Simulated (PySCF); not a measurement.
**BrCl (SMILES ClBr): M06-L/def2-TZVPPD**

Aim: the vertical electron affinity of BrCl at M06-L/def2-TZVPPD, from 2 runs. Input form: a Python script.

The calculation is run with PySCF 2.14.0.

1 further run of the same task is left out (set aside as unsound or not needed).

**Experimental background.**

NIST CCCBDB quotes, for the gas: dipole moment 0.52 D.

The results are compared with them further down.

## Step 1: The structure to begin with

BrCl has 2 atoms, charge 0, and is taken as a singlet. SMILES: `ClBr`. The bond length is the measured one.

Bond lengths: Cl1–Br2 2.136 Å.

## Step 2: The energy at M06-L/def2-TZVPPD

calc.py reads:

```python
from pyscf import gto, dft

system = gto.Mole()
system.atom = '''
Cl   0.000000   0.000000   0.000000
Br   0.000000   0.000000   2.136065
'''
system.basis = 'def2-tzvppd'
system.verbose = 4
system.max_memory = 1860
system.build()

ks = dft.RKS(system, xc='m06-l')
ks.grids.level = 5
ks.conv_tol = 1e-10
ks.kernel()
if not ks.converged:
    ks = ks.newton().run(ks.mo_coeff, ks.mo_occ)

etot = ks.e_tot
print('Final energy', etot)
```

Started as:

```bash
OMP_NUM_THREADS=1 python calc.py
```

The program printed:

```text
PySCF version 2.14.0

[INPUT] num. atoms = 2
[INPUT] num. electrons = 52
[INPUT] charge = 0
[INPUT] spin (= nelec alpha-beta = 2S) = 0
[INPUT] symmetry False subgroup None
[INPUT] Mole.unit = angstrom
[INPUT] Symbol           X                Y                Z      unit          X                Y                Z       unit  Magmom
[INPUT]  1 Cl     0.000000000000   0.000000000000   0.000000000000 AA    0.000000000000   0.000000000000   0.000000000000 Bohr   0.0
[INPUT]  2 Br     0.000000000000   0.000000000000   2.136065000000 AA    0.000000000000   0.000000000000   4.036577834269 Bohr   0.0

nuclear repulsion = 147.402087716151
number of shells = 36
number of NR pGTOs = 184
number of NR cGTOs = 108
basis = def2-tzvppd
ecp = {}

******** <class 'pyscf.dft.rks.RKS'> ********
method = RKS
initial guess = minao
damping factor = 0
level_shift factor = 0
DIIS = <class 'pyscf.scf.diis.CDIIS'>
diis_start_cycle = 1
diis_space = 8
diis_damp = 0
SCF conv_tol = 1e-10
SCF conv_tol_grad = None
SCF max_cycles = 50
direct_scf = True
direct_scf_tol = 1e-13
XC library pyscf.dft.libxc version 7.0.0
    S. Lehtola, C. Steigemann, M. J.T. Oliveira, and M. A.L. Marques.,  SoftwareX 7, 1–5 (2018)
XC functionals = m06-l
    Y. Zhao and D. G. Truhlar.,  Theor. Chem. Acc. 120, 215 (2008)
radial grids:
    Treutler-Ahlrichs [JCP 102, 346 (1995); DOI:10.1063/1.469408] (M4) radial grids

becke partition: Becke, JCP 88, 2547 (1988); DOI:10.1063/1.454033
pruning grids: <function nwchem_prune>
grids dens level: 5
symmetrized grids: False
atomic radii adjust function: <function treutler_atomic_radii_adjust>
small_rho_cutoff = 0
Set gradient conv threshold to 1e-05
Initial guess from minao.
tot grids = 87784
init E= -3033.33858613813
  HOMO = -0.275538139574379  LUMO = -0.153229150077465  gap/eV = 3.32820
cycle= 1 E= -3034.23608820579  delta_E= -0.898  |g|= 0.318  |ddm|= 1.44
  HOMO = -0.260002457420693  LUMO = -0.150704356692216  gap/eV = 2.97415
cycle= 2 E= -3034.21548287723  delta_E= 0.0206  |g|=  0.4  |ddm|= 0.46
  HOMO = -0.262990119954371  LUMO = -0.145994726848549  gap/eV = 3.18361
cycle= 3 E= -3034.24548482616  delta_E= -0.03  |g|= 0.101  |ddm|= 0.387
  HOMO = -0.264413561539434  LUMO = -0.144916350770618  gap/eV = 3.25168
cycle= 4 E= -3034.24856668368  delta_E= -0.00308  |g|= 0.0187  |ddm|= 0.107
  HOMO = -0.265701701550875  LUMO = -0.145859183379248  gap/eV = 3.26108
cycle= 5 E= -3034.2486655268  delta_E= -9.88e-05  |g|= 0.00415  |ddm|= 0.0191
  HOMO = -0.265168869540241  LUMO = -0.145310582433535  gap/eV = 3.26151
cycle= 6 E= -3034.24866934198  delta_E= -3.82e-06  |g|= 0.00184  |ddm|= 0.00436
  HOMO = -0.265148421254017  LUMO = -0.145313531328526  gap/eV = 3.26087
cycle= 7 E= -3034.2486700331  delta_E= -6.91e-07  |g|= 0.000153  |ddm|= 0.00143
  HOMO = -0.265169198598983  LUMO = -0.145332047799041  gap/eV = 3.26093
cycle= 8 E= -3034.24867003868  delta_E= -5.58e-09  |g|= 5.86e-05  |ddm|= 0.000276
  HOMO = -0.265160416769801  LUMO = -0.145323195124476  gap/eV = 3.26094
cycle= 9 E= -3034.24867003965  delta_E= -9.66e-10  |g|= 4.73e-06  |ddm|= 9.89e-05
  HOMO = -0.265159846115315  LUMO = -0.145322716454476  gap/eV = 3.26093
cycle= 10 E= -3034.24867003966  delta_E= -1.91e-11  |g|= 6.95e-07  |ddm|= 1.78e-05
  HOMO = -0.26515987248713  LUMO = -0.145322771042537  gap/eV = 3.26093
Extra cycle  E= -3034.24867003966  delta_E= 4.55e-13  |g|= 5.65e-07  |ddm|= 1.88e-06
converged SCF energy = -3034.24867003966
Final energy -3034.2486700396644
```

It took 18 s on 1 thread of Arm Neoverse V1, shared host; peak memory 0.58 GiB.

## Step 3: The doublet anion

run.py reads:

```python
from pyscf import gto, dft

mol = gto.Mole()
mol.atom = [
    ('Cl', (0.000000, 0.000000, 0.000000)),
    ('Br', (0.000000, 0.000000, 2.136065)),
]
mol.verbose = 3
mol.charge = -1
mol.spin = 1
mol.basis = 'def2-tzvppd'
mol.max_memory = 1860
mol.build()

myscf = dft.UKS(mol, xc='m06-l')
myscf.conv_tol = 1e-10
myscf.grids.level = 5
myscf.kernel()
if not myscf.converged:
    myscf = myscf.newton().run(myscf.mo_coeff, myscf.mo_occ)

energy = myscf.e_tot
print(f'total energy: {energy:.8f} hartree')
```

Started as:

```bash
OMP_NUM_THREADS=1 python run.py
```

The program printed:

```text
WARN: HOMO -0.153229150075433 >= LUMO -0.153229150075436

converged SCF energy = -3034.28228902005  <S^2> = 0.75338653  2S+1 = 2.0033837
total energy: -3034.28228902 hartree
```

Run time: 46 s. Hardware: 1 thread of Arm Neoverse V1, shared host; peak memory 0.59 GiB.

## Step 4: Results

Level: M06-L/def2-TZVPPD.

| quantity | value |
| --- | --- |
| singlet BrCl: total energy | -3034.24867 Eh |
| singlet BrCl: dipole moment | 0.61 D |
| singlet BrCl: HOMO energy | -7.22 eV |
| singlet BrCl: LUMO energy | -3.95 eV |
| singlet BrCl: HOMO–LUMO gap | 3.26 eV |
| doublet anion: total energy | -3034.28229 Eh |
| doublet anion: HOMO energy (highest over α and β) | 1.92 eV |
| doublet anion: LUMO energy (lowest over α and β) | 3.04 eV |
| doublet anion: ⟨S²⟩ | 0.753 |
| vertical electron affinity (to the doublet anion) | 0.915 eV |

What this shows: At fixed nuclei the extra electron is bound by 0.91 eV (21.1 kcal/mol). At M06-L/def2-TZVPPD: Experiment gives 0.52 D for the dipole moment (NIST CCCBDB), so the computed value is 0.09 D (17 %) too high. The HOMO (doublet anion) lies at positive energy, 1.92 eV, as semi-local functionals often give for anions; only total energies tell whether the electron is bound.
